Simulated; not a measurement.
# Ge: sliding across a plane, part 3 of 4

This session takes Ge and sets out to relax the cell and slide the crystal rigidly across a (1 1 0) plane.

DFT PBE, scalar-relativistic, plane waves, PAW. Earlier steps stand in the parts before.

## 4. Changed: eigensolver.kind davidson

input.yaml

```yaml
crystal:
  lattice:
    - [5.0124018495, 2.8939115571, 1.9886385167]
    - [-5.0124018495, 2.8939115571, 1.9886385167]
    - [0.0, -5.7878231142, 1.9886385167]
  atoms:
    - { symbol: Ge, position: [0.714481, 0.714481, 0.714481] }
    - { symbol: Ge, position: [0.285519, 0.285519, 0.285519] }
    - { symbol: Ge, position: [0.02693, 0.721767, 0.530053] }
    - { symbol: Ge, position: [0.530053, 0.02693, 0.721767] }
    - { symbol: Ge, position: [0.721767, 0.530053, 0.02693] }
    - { symbol: Ge, position: [0.97307, 0.278233, 0.469947] }
    - { symbol: Ge, position: [0.469947, 0.97307, 0.278233] }
    - { symbol: Ge, position: [0.278233, 0.469947, 0.97307] }
basis:
  ecutwfc: 420
kpoints:
  mp_grid: { grid: [6, 6, 6] }
hamiltonian:
  xc: pbe
scf:
  occupations: { method: gaussian, width: 0.1 }
  eigensolver: { kind: davidson }
output:
  forces: true
  eigenvalues: true
  stress: true
relax:
  adjacent_minimum: "off"
  f_tol: 0.005
  max_steps: 80
  cell: { stress_tol: 0.05 }
```

Launch:

```console
> dft run input.yaml --threads 2 --pin off --max-ram 5120MiB --backend cpu --events-out ev --progress --plain --runs-dir out
```

The program printed, cut to the lines that bear on the results:

```text
Warning: RAYON_NUM_THREADS=2 ignored (pool sized by the plan → 2); use --threads N
[...]
Pseudopotentials: kind: paw
Pseudopotential: Ge, paw, valence charge 14, recommended cutoff 420 eV (normal), Ge.paw
Functional definition: PBE
[...]
Crystal: 8 atoms, lattice volume = 173.077 Å³
Basis set: ecut = 420 eV, 3391 PW (Γ), exchange–correlation on 90×90×90 points (8 copies of the dense FFT grid, shifted against one another)
[...]
    - { symbol: Ge, position: [0.026991704695983332, 0.7228859016212212, 0.5299821193204349] }
    - { symbol: Ge, position: [0.5299821193204349, 0.02699170469598322, 0.7228859016212212] }
    - { symbol: Ge, position: [0.7228859016212212, 0.5299821193204349, 0.02699170469598322] }
    - { symbol: Ge, position: [0.9730082953040169, 0.27711409837877904, 0.4700178806795653] }
    - { symbol: Ge, position: [0.4700178806795653, 0.973008295304017, 0.2771140983787792] }
    - { symbol: Ge, position: [0.27711409837877915, 0.47001788067956535, 0.973008295304017] }
```

It took 53 s on 2 threads of AMD EPYC 7R43 (Zen 3), shared host; peak memory 0.72 GiB.

```tsv
run	ending	energy change	pressure (GPa)	gap (eV)	force (eV/Å)	cycles	time
step 3	converged	0	0.0	0.00	0.00	-	46 s
variant	converged	0.0 meV/atom	0.0	0.00	0.00	-	53 s
```

With the changed solver the energy agrees within 0.5 meV/atom.

## 5. Zero of the scan

input.yaml

```yaml
crystal:
  lattice:
    - [5.0056354794, -2.8900049915, -1.9908730968]
    - [0.0, 0.0, -5.9726192903]
    - [5.0056354794, 8.6700149744, 0.0]
  atoms:
    - { symbol: Ge, position: [0.5, 0.785795709, 0.5] }
    - { symbol: Ge, position: [0.0, 0.285795709, 0.0] }
    - { symbol: Ge, position: [0.5, 0.214204291, 0.5] }
    - { symbol: Ge, position: [0.0, 0.714204291, 0.0] }
    - { symbol: Ge, position: [0.0556004219, 0.2215132017, 0.2485047205] }
    - { symbol: Ge, position: [0.5556004219, 0.7215132017, 0.7485047205] }
    - { symbol: Ge, position: [0.0994427083, 0.8735657729, 0.4035478507] }
    - { symbol: Ge, position: [0.5994427083, 0.3735657729, 0.9035478507] }
    - { symbol: Ge, position: [0.3449568698, 0.1250610524, 0.8479474288] }
    - { symbol: Ge, position: [0.8449568698, 0.6250610524, 0.3479474288] }
    - { symbol: Ge, position: [0.9443995781, 0.7784867983, 0.7514952795] }
    - { symbol: Ge, position: [0.4443995781, 0.2784867983, 0.2514952795] }
    - { symbol: Ge, position: [0.9005572917, 0.1264342271, 0.5964521493] }
    - { symbol: Ge, position: [0.4005572917, 0.6264342271, 0.0964521493] }
    - { symbol: Ge, position: [0.6550431302, 0.8749389476, 0.1520525712] }
    - { symbol: Ge, position: [0.1550431302, 0.3749389476, 0.6520525712] }
basis:
  ecutwfc: 420
kpoints:
  mp_grid: { grid: [7, 7, 4] }
hamiltonian:
  xc: pbe
scf:
  occupations: { method: gaussian, width: 0.15 }
output:
  forces: true
  stress: true
  eigenvalues: true
```

Launch:

```console
> dft run input.yaml --threads 2 --pin off --max-ram 5120MiB --backend cpu --events-out ev --progress --plain --runs-dir out
```

The program printed:

```text
Warning: RAYON_NUM_THREADS=2 ignored (pool sized by the plan → 2); use --threads N
[... 8 set-up lines as earlier in the session ...]
Crystal: 16 atoms, lattice volume = 345.607 Å³
Basis set: ecut = 420 eV, 6767 PW (Γ), exchange–correlation on 90×80×144 points (8 copies of the dense FFT grid, shifted against one another)
Bands: 135, of which v1, the nominal top of the filled ones, is band 112 counted from 1 (111 counted from 0)
Symmetry: 4 space group operations
Space group: R-3 (ITA 148), of the structure as read, at distance tolerance 7.0e-5 Å
k-points: 99 of 196
[... 6 set-up lines as earlier in the session ...]
SCF iter   1: F=—  HF=-68717.432486 eV  |F-HF|=—  |Δ(HF+E_count)|=         —  Δρ=1.90e-3  dr2=1.39e-2  ethr=1.77e-3  ⟨swp⟩=5.4  Hψ=46385  notcnv=0  defer=13
preconditioner: auto → Kerker (q_TF=auto, 2.538 Å⁻¹)  [metal: Δε(μ)=0.024 eV  Ē_g=22.255 eV  σ=0.150 eV  W_gap=0.09  n_scr=96 (ndim 8)  ℏωp=29.9 eV  f_vac=0.000  D(μ)=2.57/eV (n_scr^D=6)]
SCF iter   2: F=—  HF=-68717.425800 eV  |F-HF|=—  |Δ(HF+E_count)|=   6.69e-3  Δρ=1.27e-3  dr2=6.01e-3  ethr=6.21e-6  ⟨swp⟩=2.0  Hψ=23364  notcnv=0  defer=13
SCF iter   3: F=—  HF=-68717.425057 eV  |F-HF|=—  |Δ(HF+E_count)|=   7.43e-4  Δρ=6.84e-4  dr2=2.08e-3  ethr=2.68e-6  ⟨swp⟩=2.0  Hψ=20118  notcnv=0  defer=13
SCF iter   4: F=—  HF=-68717.425104 eV  |F-HF|=—  |Δ(HF+E_count)|=   4.75e-5  Δρ=2.51e-4  dr2=1.31e-4  ethr=9.28e-7  ⟨swp⟩=3.0  Hψ=24505  notcnv=0  defer=13
SCF iter   5: F=—  HF=-68717.424926 eV  |F-HF|=—  |Δ(HF+E_count)|=   1.79e-4  Δρ=4.44e-5  dr2=1.12e-5  ethr=5.85e-8  ⟨swp⟩=2.0  Hψ=22972  notcnv=0  defer=13
SCF iter   6: F=—  HF=-68717.425139 eV  |F-HF|=—  |Δ(HF+E_count)|=   2.13e-4  Δρ=1.91e-5  dr2=1.42e-6  ethr=5.00e-9  ⟨swp⟩=2.0  Hψ=22974  notcnv=0  defer=13
SCF iter   7: F=—  HF=-68717.425139 eV  |F-HF|=—  |Δ(HF+E_count)|=   1.08e-7  Δρ=1.14e-5  dr2=3.98e-7  ethr=6.35e-10  ⟨swp⟩=2.0  Hψ=22978  notcnv=0  defer=13
SCF iter   8: F=-68717.425139 eV  HF=-68717.425139 eV  |F-HF|=8.63e-8  |Δ(HF+E_count)|=   1.86e-7  Δρ=5.02e-6  dr2=7.20e-8  ethr=4.46e-11  ⟨swp⟩=6.1  Hψ=54359  notcnv=0
SCF 1 converged in 8 iterations: F = -68717.425139 eV  dr2 = 7.20e-8
SCF converged after 8 iterations
Free energy (F): -68717.425139 eV
Harris-Foulkes:  -68717.425139 eV  (|F-HF|=8.63e-8)
Internal energy: -68717.395908 eV  (E = F + TS)
E sigma→0 (E₀):  -68717.410523 eV
Entropy (-TS):   -0.029231 eV (-1.827 meV/atom)
Fermi energy:    8.977574 eV
--- Per-component energies (eV) ---
  E_band       = -2255.269196
  E_kinetic    = 1770.819609
  E_local      = -37779.137587  (includes V_loc(G=0)·N_el)
  E_nonlocal   = 6681.453356
  E_hartree    = 16540.243763
  E_xc         = -1204.959537
  E_vxc        = -1027.933985  (∫ρ·V_xc dr)
  E_paw        = -32303.951329  (= ΣΔE_a)
  E_vpaw       = -4981.001807  (= ΣTr[D̂ρ^β])
  E_aug_tail   = 0.004493  (compensation charges beyond the density's cutoff)
  E_ewald      = -22421.868677
  E_smearing   = -0.029231  (= −TS)
  E_closure    = 0.000000  (closes the sum)
  Σ components = -68717.425139   (vs F -68717.425139, Δ=0.00e0)
--- Forces (eV/Å), atoms counted from 1 ---
  atom   1  Ge     0.00341486    -0.00066734     0.00664229
  atom   2  Ge     0.00341486    -0.00066734     0.00664229
  atom   3  Ge    -0.00341486     0.00066734    -0.00664229
  atom   4  Ge    -0.00341486     0.00066734    -0.00664229
  atom   5  Ge     0.00496287     0.00563914     0.00458096
  atom   6  Ge     0.00496287     0.00563914     0.00458096
  atom   7  Ge    -0.01379460     0.00995811     0.00025322
  atom   8  Ge    -0.01379460     0.00995811     0.00025322
  atom   9  Ge    -0.00117583    -0.01203498    -0.00424619
  atom  10  Ge    -0.00117583    -0.01203498    -0.00424619
  atom  11  Ge    -0.00496287    -0.00563914    -0.00458096
  atom  12  Ge    -0.00496287    -0.00563914    -0.00458096
  atom  13  Ge     0.01379460    -0.00995811    -0.00025322
  atom  14  Ge     0.01379460    -0.00995811    -0.00025322
  atom  15  Ge     0.00117583     0.01203498     0.00424619
  atom  16  Ge     0.00117583     0.01203498     0.00424619
  max |Σ_I F_I| component: 3.47e-18 eV/Å
--- Stress (GPa, compression-positive) ---
        0.034220       0.018675      -0.010502
        0.018675       0.027277      -0.004802
       -0.010502      -0.004802       0.009023
  P = ⅓ Tr σ = 0.0235 GPa (0.235 kbar)
--- Band table (eV; the first three rows and the last of 99) ---
  k-point 0: bands = ["-15.7175", "-15.7170", "-15.7159", "-15.7149", "-15.7118", "-15.7105", "-15.7018", "-15.7015", "-15.6985", "-15.6919", "-15.6874", "-15.6847", "-15.6823", "-15.6815", "-15.6788", "-15.6693", "-15.6612", "-15.6549", "-15.6544", "-15.6417", "-15.6390", "-15.6286", "-15.6202", "-15.6135", "-15.6099", "-15.6012", "-15.6008", "-15.6007", "-15.6001", "-15.5894", "-15.5864", "-15.5848", "-15.5800", "-15.5795", "-15.5793", "-15.5709", "-15.5696", "-15.5693", "-15.5586", "-15.5552", "-15.5469", "-15.5417", "-15.5414", "-15.5306", "-15.5299", "-15.5298", "-15.5293", "-15.5281", "-15.5276", "-15.5222", "-15.5221", "-15.5214", "-15.5163", "-15.5146", "-15.5094", "-15.5074", "-15.4996", "-15.4930", "-15.4890", "-15.4838", "-15.4832", "-15.4810", "-15.4761", "-15.4757", "-15.4742", "-15.4614", "-15.4572", "-15.4539", "-15.4524", "-15.4519", "-15.4499", "-15.4455", "-15.4374", "-15.4359", "-15.4199", "-15.4107", "-15.4074", "-15.4055", "-15.4045", "-15.4036", "-3.5961", "-2.2964", "-2.2431", "-0.3265", "-0.2757", "-0.1061", "0.5417", "0.5430", "0.7167", "1.3240", "1.4900", "2.2250", "2.2256", "2.2832", "3.4244", "3.6338", "4.7075", "4.7077", "5.2718", "5.3283", "5.3283", "5.6205", "5.6214", "6.6854", "6.7376", "6.9485", "7.4629", "7.5984", "7.8520", "7.8524", "8.0416", "8.3406", "9.6267", "9.7640", "10.4261", "10.5439", "10.6769", "10.7726", "10.7728", "11.2422", "11.2555", "12.9900", "13.0961", "13.1610", "13.1612", "13.2326", "13.5532", "13.7564", "13.7567", "13.8462", "14.0568", "14.8048", "14.9395", "15.2556", "15.3034"]
  k-point 1: bands = ["-15.7174", "-15.7171", "-15.7157", "-15.7130", "-15.7116", "-15.7105", "-15.7039", "-15.7025", "-15.7000", "-15.6927", "-15.6881", "-15.6832", "-15.6830", "-15.6813", "-15.6812", "-15.6683", "-15.6553", "-15.6519", "-15.6492", "-15.6441", "-15.6391", "-15.6290", "-15.6190", "-15.6140", "-15.6096", "-15.6094", "-15.6065", "-15.6048", "-15.6027", "-15.5869", "-15.5854", "-15.5815", "-15.5805", "-15.5790", "-15.5777", "-15.5715", "-15.5684", "-15.5639", "-15.5602", "-15.5536", "-15.5435", "-15.5406", "-15.5389", "-15.5376", "-15.5350", "-15.5339", "-15.5281", "-15.5270", "-15.5248", "-15.5216", "-15.5214", "-15.5190", "-15.5164", "-15.5146", "-15.5115", "-15.5067", "-15.5008", "-15.4912", "-15.4892", "-15.4874", "-15.4852", "-15.4827", "-15.4722", "-15.4714", "-15.4711", "-15.4619", "-15.4589", "-15.4563", "-15.4527", "-15.4488", "-15.4484", "-15.4475", "-15.4398", "-15.4372", "-15.4168", "-15.4096", "-15.4068", "-15.4068", "-15.4055", "-15.4043", "-3.5113", "-2.8411", "-1.5696", "-0.3090", "-0.2782", "-0.1578", "0.2611", "0.4351", "0.6934", "1.1701", "1.6552", "2.1316", "2.4948", "2.5510", "3.2225", "3.5380", "4.6044", "4.8868", "4.9449", "5.6095", "5.7345", "5.8447", "5.9827", "6.1962", "6.3921", "7.1354", "7.1612", "7.4512", "7.6343", "7.7828", "8.0171", "8.1692", "9.2543", "9.9936", "10.5166", "11.0627", "11.1018", "11.2569", "11.3645", "11.5289", "11.6230", "12.2788", "12.4798", "12.5224", "12.7987", "13.2511", "13.6193", "13.7348", "13.8240", "14.0144", "14.0325", "14.3986", "14.5393", "14.9130", "15.1316"]
  k-point 2: bands = ["-15.7177", "-15.7177", "-15.7119", "-15.7119", "-15.7109", "-15.7109", "-15.7072", "-15.7072", "-15.6966", "-15.6966", "-15.6859", "-15.6859", "-15.6831", "-15.6831", "-15.6739", "-15.6739", "-15.6474", "-15.6474", "-15.6456", "-15.6456", "-15.6344", "-15.6344", "-15.6188", "-15.6188", "-15.6136", "-15.6136", "-15.6079", "-15.6079", "-15.5967", "-15.5967", "-15.5834", "-15.5834", "-15.5758", "-15.5758", "-15.5741", "-15.5741", "-15.5661", "-15.5661", "-15.5531", "-15.5531", "-15.5436", "-15.5436", "-15.5371", "-15.5371", "-15.5334", "-15.5334", "-15.5330", "-15.5330", "-15.5215", "-15.5215", "-15.5205", "-15.5205", "-15.5143", "-15.5143", "-15.5088", "-15.5088", "-15.4995", "-15.4995", "-15.4864", "-15.4864", "-15.4848", "-15.4848", "-15.4690", "-15.4690", "-15.4652", "-15.4652", "-15.4595", "-15.4595", "-15.4522", "-15.4522", "-15.4447", "-15.4447", "-15.4415", "-15.4415", "-15.4111", "-15.4111", "-15.4074", "-15.4074", "-15.4055", "-15.4055", "-3.2581", "-3.2581", "-0.8164", "-0.8164", "-0.1546", "-0.1546", "0.1003", "0.1003", "0.9381", "0.9381", "1.9030", "1.9030", "2.8835", "2.8835", "3.1065", "3.1065", "4.6472", "4.6472", "5.3840", "5.3840", "6.1068", "6.1068", "6.2718", "6.2718", "6.7632", "6.7632", "6.9062", "6.9062", "7.1809", "7.1809", "8.1376", "8.1376", "9.9146", "9.9146", "10.9293", "10.9293", "11.6379", "11.6379", "11.9344", "11.9344", "12.0739", "12.0739", "12.1793", "12.1793", "12.5222", "12.5222", "13.3877", "13.3877", "13.7223", "13.7223", "14.0667", "14.0667", "14.3682", "14.3682", "15.3893"]
  k-point 98: bands = ["-15.7176", "-15.7161", "-15.7126", "-15.7121", "-15.7119", "-15.7095", "-15.7003", "-15.6977", "-15.6924", "-15.6881", "-15.6846", "-15.6832", "-15.6796", "-15.6786", "-15.6717", "-15.6672", "-15.6657", "-15.6627", "-15.6475", "-15.6465", "-15.6293", "-15.6235", "-15.6211", "-15.6194", "-15.6146", "-15.6119", "-15.6070", "-15.6060", "-15.6009", "-15.5936", "-15.5935", "-15.5888", "-15.5860", "-15.5812", "-15.5795", "-15.5783", "-15.5667", "-15.5656", "-15.5631", "-15.5557", "-15.5502", "-15.5452", "-15.5419", "-15.5408", "-15.5387", "-15.5299", "-15.5287", "-15.5249", "-15.5239", "-15.5212", "-15.5173", "-15.5160", "-15.5103", "-15.5087", "-15.5066", "-15.5032", "-15.4999", "-15.4995", "-15.4941", "-15.4900", "-15.4899", "-15.4841", "-15.4786", "-15.4745", "-15.4584", "-15.4579", "-15.4519", "-15.4514", "-15.4479", "-15.4477", "-15.4376", "-15.4361", "-15.4355", "-15.4344", "-15.4196", "-15.4184", "-15.4143", "-15.4112", "-15.4093", "-15.4040", "-2.5399", "-2.3715", "-1.9005", "-1.7186", "-0.9486", "-0.6545", "-0.4225", "-0.2256", "1.0753", "1.5079", "1.6471", "2.1083", "3.0964", "3.3013", "3.5335", "3.7366", "5.0719", "5.1372", "5.8528", "5.8989", "6.2067", "6.6261", "6.7007", "6.8039", "6.8077", "7.1168", "7.2166", "7.5217", "7.5864", "7.8582", "7.8775", "8.2879", "9.3329", "9.3792", "9.7928", "10.1526", "10.6546", "10.8232", "10.8535", "10.9494", "11.3724", "11.3932", "11.6232", "11.9602", "12.3195", "12.5941", "12.7119", "13.2053", "13.3199", "13.5749", "13.8532", "14.1838", "14.5009", "14.6023", "14.7541"]
```

Run time: 1.8 min. Hardware: 2 threads of AMD EPYC 7R43 (Zen 3), shared host; peak memory 2.9 GiB.

The cell is repeated 2 times, 16 atoms in all. The reference gives a free energy of -68717.4251 eV, pressure 0.02 GPa, largest force 0.017 eV/Å and gap on the mesh none (metal).

## 6. The same system, input altered

input.yaml: that of step 5 with these lines changed.

```diff
@@ -24,2 +24,3 @@
   ecutwfc: 420
+  ecutrho_ratio: 2
 kpoints:
@@ -30,5 +31,6 @@
   occupations: { method: gaussian, width: 0.15 }
+  max_iter: 50
 output:
   forces: true
+  eigenvalues: true
   stress: true
-  eigenvalues: true
```

Launch:

```console
> dft run input.yaml --threads 2 --pin off --max-ram 5120MiB --backend cpu --events-out ev --progress --plain --runs-dir out
```

The program printed, cut to the lines that bear on the results:

```text
Warning: basis.ecutrho_ratio = 2 (ecutrho = 840 eV) is below the records' recommended 1680 eV
settings of this run that can trade accuracy for cost: basis.ecutrho_ratio < 4. Do not mix this run's numbers with those of runs without the same settings; the input reference describes each key
Warning: RAYON_NUM_THREADS=2 ignored (pool sized by the plan → 2); use --threads N
[...]
[... 3 set-up lines as earlier in the session ...]
[...]
  atom   7  Ge     0.00603301     0.00825799     0.00187468
  atom   8  Ge     0.00603301     0.00825799     0.00187468
[...]
--- Stress (GPa, compression-positive) ---
        1.224244       0.018652      -0.010479
        0.018652       1.217307      -0.004824
       -0.010479      -0.004824       1.348969
  P = ⅓ Tr σ = 1.2635 GPa (12.635 kbar)
--- Band table (eV; the first three rows and the last of 99) ---
[...]
settings of this run that can trade accuracy for cost: basis.ecutrho_ratio < 4. Do not mix this run's numbers with those of runs without the same settings; the input reference describes each key
```

It took 2.9 min on 2 threads of AMD EPYC 7R43 (Zen 3), shared host; peak memory 3.4 GiB.

## 7. Checking the result

The run converged and reported no error, with warnings (cutoff below recommended). Its log warns: «basis.ecutrho_ratio = 2 (ecutrho = 840 eV) is below the records' recommended 1680 eV»

The suspect setting: basis.ecutrho_ratio is 2. The density grid can't hold the products of the orbitals.

To undo it: delete basis.ecutrho_ratio (the default then holds).

```tsv
run	ending	energy change	pressure (GPa)	gap (eV)	force (eV/Å)	cycles	time
step 5	converged	0	0.0	0.00	0.02	8	1.8 min
altered	converged	-28.8 meV/atom	1.3	0.00	0.03	6	2.9 min
```

Changing the numerical grids moves the energy by -28.8 meV/atom, and the pressure goes from 0.0 to 1.3 GPa. The log warns that the cutoff is under what these potentials recommend, so the shift holds truncation error. Cost: 6 SCF cycles against 8, 2.9 min against 1.8 min.

(Part 3 of 4 ends here.)
